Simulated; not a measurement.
# CH3Ge (doublet): correlated methods under varied settings at twist about Ge1–C2 = 90.0°, part 2 of 2

Gaussian basis; the settings change from run to run.

### Step 7. MRCISD+Q(relaxed)(3,2)/6-31G

Input file in.yaml:

```yaml
crystal:
  periodic: [false, false, false]
  atoms:
    - {symbol: Ge, position_ang: [-0.005805, 0.015022, 0.251907]}
    - {symbol: C, position_ang: [-0.005805, -0.086874, -1.495580]}
    - {symbol: H, position_ang: [-0.005805, 1.342076, 1.010667]}
    - {symbol: H, position_ang: [-0.005805, -1.247236, 1.102000]}
    - {symbol: H, position_ang: [0.499151, -0.142270, -2.445602]}
basis:
  gaussian: {orbitals: 6-31G}
magnetization: {spin_polarized: false, initial_magnetization: 1}
correlation: {method: fic_mrcisd_q_relaxed, electrons: outside_noble_gas, active_space: {window: {electrons: 3, orbitals: 2}}}
accuracy: high
```

Started as:

```bash
$ dft run in.yaml --threads 1 --pin off --events-out ev --progress --plain --max-ram 2393MiB
```

The log of the run:

```text
Functional definition: HF
  name "HF"
  cite "Fock, Z. Phys. 61, 126 (1930) doi:10.1007/BF01340294"
  parent pbe
  exchange = exact_x
  correlation = 0
856 factors; integrals over basis functions are off by at most 4.3e-9 eV
mean field evaluation 1: about -57535.8464 eV, gradient 1.9e1 eV
mean field evaluation 2: about -57535.8956 eV, gradient 2.0e1 eV
mean field evaluation 4: about -57537.5167 eV, gradient 2.5e0 eV
mean field evaluation 8: about -57537.5605 eV, gradient 3.5e-1 eV
mean field evaluation 16: about -57537.5617 eV, gradient 2.4e-8 eV
mean field -57537.56170073 eV, -2114.4663921417 hartree, gradient 2.4e-8 eV, S^2 0.750000; 2 other end points of the search recorded, 0 dependent functions left out
reference -57537.56170073 eV, -2114.4663921417 hartree; 21, 20 occupied and 23, 24 virtual orbitals, 856 factors
state -57537.56170073 eV, -2114.4663921417 hartree
contracted CI cycle   1: correlation 0.00000000 eV, 0.0000000000 hartree, residual 1.48e1 eV
contracted CI cycle   2: correlation -3.91415956 eV, -0.1438427107 hartree, residual 3.08e0 eV
contracted CI cycle   3: correlation -4.16875760 eV, -0.1531990161 hartree, residual 1.29e0 eV
contracted CI cycle   4: correlation -4.21393525 eV, -0.1548592641 hartree, residual 6.35e-1 eV
contracted CI cycle   5: correlation -4.22629397 eV, -0.1553134386 hartree, residual 2.59e-1 eV
contracted CI cycle   6: correlation -4.22802991 eV, -0.1553772335 hartree, residual 7.39e-2 eV
contracted CI cycle   7: correlation -4.22816846 eV, -0.1553823248 hartree, residual 2.56e-2 eV
contracted CI cycle   8: correlation -4.22818586 eV, -0.1553829645 hartree, residual 8.39e-3 eV
contracted CI cycle   9: correlation -4.22818743 eV, -0.1553830222 hartree, residual 2.48e-3 eV
contracted CI cycle  10: correlation -4.22818757 eV, -0.1553830272 hartree, residual 8.17e-4 eV
contracted CI cycle  11: correlation -4.22818758 eV, -0.1553830278 hartree, residual 2.94e-4 eV
contracted CI cycle  12: correlation -4.22818759 eV, -0.1553830278 hartree, residual 9.44e-5 eV
contracted CI cycle  13: correlation -4.22818759 eV, -0.1553830279 hartree, residual 3.36e-5 eV
contracted CI cycle  14: correlation -4.22818759 eV, -0.1553830279 hartree, residual 1.08e-5 eV
contracted CI cycle  15: correlation -4.22818759 eV, -0.1553830279 hartree, residual 3.85e-6 eV
contracted CI cycle  16: correlation -4.22818759 eV, -0.1553830279 hartree, residual 1.43e-6 eV
state -57537.56170073 eV, -2114.4663921417 hartree; corrected -57542.32774969 eV, -2114.6415412105 hartree
WARN: 1 active orbitals are nearly empty or full. The corrections depend on them more than the energy does, and are more stable in an active space without them
Total energy: -57542.32774969 eV, -2114.6415412105 hartree
```

Run time: 2.6 s. Hardware: 1 thread of Arm Neoverse V1, shared host.

From the report: 2 determinants; active occupations 2.00, 1.00. The report marks this result as in doubt.

### Step 8. HF/STO-3G

in.yaml, as its differences from that of step 7:

```diff
@@ -9,5 +9,5 @@
 basis:
-  gaussian: {orbitals: 6-31G}
+  gaussian: {orbitals: STO-3G, fitting: {mean_field: def2-universal-jkfit}, point_charges: [{charge: -0.50, position_ang: [3.032, -0.331, -0.938]}]}
 magnetization: {spin_polarized: false, initial_magnetization: 1}
-correlation: {method: fic_mrcisd_q_relaxed, electrons: outside_noble_gas, active_space: {window: {electrons: 3, orbitals: 2}}}
-accuracy: high
+hamiltonian: {xc: hf}
+output: {forces: true, orbitals: {seedname: orbitals}}
```

The command is unchanged.

The log of the run:

```text
Functional definition: HF
  name "HF"
  cite "Fock, Z. Phys. 61, 126 (1930) doi:10.1007/BF01340294"
  parent pbe
  exchange = exact_x
  correlation = 0
395 factors; integrals over basis functions are off by at most 1.6e-2 eV
mean field evaluation 1: about -56890.5370 eV, gradient 1.3e1 eV
mean field evaluation 2: about -56891.2932 eV, gradient 7.8e0 eV
mean field evaluation 4: about -56891.5494 eV, gradient 5.2e-1 eV
mean field evaluation 8: about -56814.1096 eV, gradient 5.6e1 eV
mean field -56891.55179371 eV, -2090.7259659400 hartree, gradient 6.4e-6 eV, S^2 0.750000; 0 other end points of the search recorded, 0 dependent functions left out
the calculation of the forces begins
reference -56891.55179371 eV, -2090.7259659400 hartree; 21, 20 occupied and 5, 6 virtual orbitals, 395 factors
Total energy: -56891.55179371 eV, -2090.7259659400 hartree
Atom 0 at    -0.005805     0.015022     0.251907 Å, force     0.759068    -0.280772    -3.846385 eV/Å
Atom 1 at    -0.005805    -0.086874    -1.495580 Å, force     0.714529     0.424549     6.089592 eV/Å
Atom 2 at    -0.005805     1.342076     1.010667 Å, force    -0.394270    -1.878205    -1.052892 eV/Å
Atom 3 at    -0.005805    -1.247236     1.102000 Å, force    -0.391378     1.734768    -1.037894 eV/Å
Atom 4 at     0.499151    -0.142270    -2.445602 Å, force    -0.709751    -0.001232    -0.186016 eV/Å
Dipole moment:     0.033437     0.009763     0.103852 e Å
```

Run time: 0.21 s. Hardware: 1 thread of Arm Neoverse V1, shared host.

### Step 9. CISDT/STO-3G

in.yaml, as its differences from that of step 8:

```diff
@@ -9,5 +9,4 @@
 basis:
-  gaussian: {orbitals: STO-3G, fitting: {mean_field: def2-universal-jkfit}, point_charges: [{charge: -0.50, position_ang: [3.032, -0.331, -0.938]}]}
+  gaussian: {orbitals: STO-3G}
 magnetization: {spin_polarized: false, initial_magnetization: 1}
-hamiltonian: {xc: hf}
-output: {forces: true, orbitals: {seedname: orbitals}}
+correlation: {active_space: {ras: {orbitals: [10, 1, 5], electrons: 21, max_holes: 3, max_particles: 3}, fixed_orbitals: true}}
```

Same command.

The log of the run:

```text
Functional definition: HF
  name "HF"
  cite "Fock, Z. Phys. 61, 126 (1930) doi:10.1007/BF01340294"
  parent pbe
  exchange = exact_x
  correlation = 0
283 factors; integrals over basis functions are off by at most 3.4e-5 eV
mean field evaluation 1: about -56890.5101 eV, gradient 1.3e1 eV
mean field evaluation 2: about -56890.5275 eV, gradient 1.3e1 eV
mean field evaluation 4: about -56891.5255 eV, gradient 1.7e0 eV
mean field evaluation 8: about -56891.5470 eV, gradient 2.7e-2 eV
mean field -56891.54701430 eV, -2090.7257902999 hartree, gradient 1.6e-6 eV, S^2 0.750000; 0 other end points of the search recorded, 0 dependent functions left out
reference -56891.54701430 eV, -2090.7257902999 hartree; 21, 20 occupied and 5, 6 virtual orbitals, 283 factors
state -56895.49026935 eV, -2090.8707022503 hartree
Total energy: -56895.49026935 eV, -2090.8707022503 hartree
```

Wall time 1.4 s (1 thread of Arm Neoverse V1, shared host).

From the report: 111,816 determinants.

### Step 10. CCSD/def2-mTZVP

Input file in.yaml:

```yaml
crystal:
  periodic: [false, false, false]
  atoms:
    - {symbol: Ge, position_ang: [-0.005805, 0.015022, 0.251907]}
    - {symbol: C, position_ang: [-0.005805, -0.086874, -1.495580]}
    - {symbol: H, position_ang: [-0.005805, 1.342076, 1.010667]}
    - {symbol: H, position_ang: [-0.005805, -1.247236, 1.102000]}
    - {symbol: H, position_ang: [0.499151, -0.142270, -2.445602]}
basis:
  gaussian: {orbitals: def2-mTZVP, point_charges: [{charge: 0.50, position_ang: [4.483, 0.064, 0.256]}]}
magnetization: {spin_polarized: true, initial_magnetization: 1}
hamiltonian: {xc: {name: PBE0}}
correlation: {method: ccsd, electrons: outside_noble_gas}
scf: {lower_state_search: full}
```

Same command.

The log of the run:

```text
Functional definition: PBE0
  name "PBE0"
  cite "Adamo & Barone, J. Chem. Phys. 110, 6158 (1999) doi:10.1063/1.478522"
  cite "Perdew, Burke & Ernzerhof, Phys. Rev. Lett. 77, 3865 (1996) doi:10.1103/PhysRevLett.77.3865"
  parent pbe
  parameter a = 0.25
  parameter kappa = 0.804
  parameter beta = 0.06672455060314922
  exchange = (1 - a)*pbe_x(kappa = kappa, mu = beta*pi^2/3) + a*exact_x
  correlation = pbe_c(beta = beta)
622 factors; integrals over basis functions are off by at most 1.1e-3 eV
mean field evaluation 1: about -57584.8787 eV, gradient 3.6e1 eV
mean field evaluation 2: about -57584.9055 eV, gradient 3.6e1 eV
mean field evaluation 4: about -57591.0380 eV, gradient 6.9e0 eV
mean field evaluation 8: about -57591.4504 eV, gradient 7.5e-1 eV
mean field evaluation 16: about -57591.4734 eV, gradient 2.5e-2 eV
mean field evaluation 32: about -57591.4394 eV, gradient 6.4e-1 eV
mean field evaluation 64: about -57582.9583 eV, gradient 2.0e1 eV
mean field evaluation 96: about -57591.4640 eV, gradient 2.6e-1 eV
mean field evaluation 128: about -57591.4733 eV, gradient 4.4e-2 eV
mean field evaluation 160: about -57591.4734 eV, gradient 1.6e-2 eV
mean field -57591.47342372 eV, -2116.4476114189 hartree, gradient 5.9e-6 eV, S^2 0.850419; 7 other end points of the search recorded, 0 dependent functions left out
15 core orbitals not correlated: weight in the atoms' cores, before any rotation towards them, 0.998 or more for the frozen orbitals, at most 0.001 for the correlated occupied ones
reference -57547.30239931 eV, -2114.8243562120 hartree; 6, 5 occupied and 43, 44 virtual orbitals, 622 factors
second order -5.54850697 eV of doubles, -0.26450572 eV of singles
cycle   1  -6.01322374 eV  change   -2.0e-1 eV  update   7.9e-2
cycle   2  -6.25983974 eV  change   -2.5e-1 eV  update   3.1e-2
cycle   3  -6.34347854 eV  change   -8.4e-2 eV  update   1.8e-2
cycle   4  -6.35417066 eV  change   -1.1e-2 eV  update   1.1e-2
cycle   5  -6.35911577 eV  change   -4.9e-3 eV  update   7.2e-3
cycle   6  -6.36255414 eV  change   -3.4e-3 eV  update   4.1e-3
cycle   7  -6.36418519 eV  change   -1.6e-3 eV  update   1.4e-3
cycle   8  -6.36446520 eV  change   -2.8e-4 eV  update   4.2e-4
cycle   9  -6.36432629 eV  change    1.4e-4 eV  update   1.8e-4
cycle  10  -6.36433660 eV  change   -1.0e-5 eV  update   7.4e-5
cycle  11  -6.36433269 eV  change    3.9e-6 eV  update   3.5e-5
cycle  12  -6.36432944 eV  change    3.3e-6 eV  update   1.7e-5
cycle  13  -6.36431955 eV  change    9.9e-6 eV  update   8.6e-6
cycle  14  -6.36431722 eV  change    2.3e-6 eV  update   3.3e-6
Total energy: -57553.66671653 eV, -2115.0582405561 hartree
```

It took 13 s on 1 thread of Arm Neoverse V1, shared host.

From the report: ⟨S²⟩ of the determinant 0.850 (pure doublet: 0.75); correlation -6.3643 eV; T1 0.013; largest double amplitude 0.15. The orbitals are Kohn-Sham ones, so correlation energy and T1 don't compare with those on Hartree-Fock orbitals.

### Step 11. The runs in one table

 † marks a result that the program doubts.

```
                                                    level         correlated  functions  energy (eV)    time
                                       CCSD on UHF/STO-3G  outside noble gas         26  -56895.5480  0.93 s
                                              CISD/STO-3G            valence         26  -56895.3210  0.57 s
   MRCISD+Q(relaxed)(5,5)/STO-3G (mean of several states)            valence         26  -56892.6904     7 s
                         CCSD/cc-pVDZ (on B3LYP orbitals)            valence         56  -57553.8884     6 s
                                               CISD/6-31G  outside noble gas         44  -57541.8015   1.4 s
                           MRCISD+Q(relaxed)(3,2)/6-31G †  outside noble gas         44  -57542.3277   2.6 s
                        HF/STO-3G (beside a point charge)                            26  -56891.5518  0.21 s
                                             CISDT/STO-3G            valence         26  -56895.4903   1.4 s
CCSD/def2-mTZVP (beside a point charge, on PBE0 orbitals)  outside noble gas         64  -57553.6667    13 s
```

### Step 12. Summary of results

This closing draws on all 2 parts.

```
quantity                                                            value
    runs                                                                9
quickest                        HF/STO-3G (beside a point charge), 0.21 s
 slowest  CCSD/def2-mTZVP (beside a point charge, on PBE0 orbitals), 13 s
```

**Reading.** Total energies in different bases, with other cores or another treatment of relativity can't be set against each other. CCSD/def2-mTZVP (beside a point charge, on PBE0 orbitals) took 60 times as long as HF/STO-3G (beside a point charge); the jobs differ in more than the method.
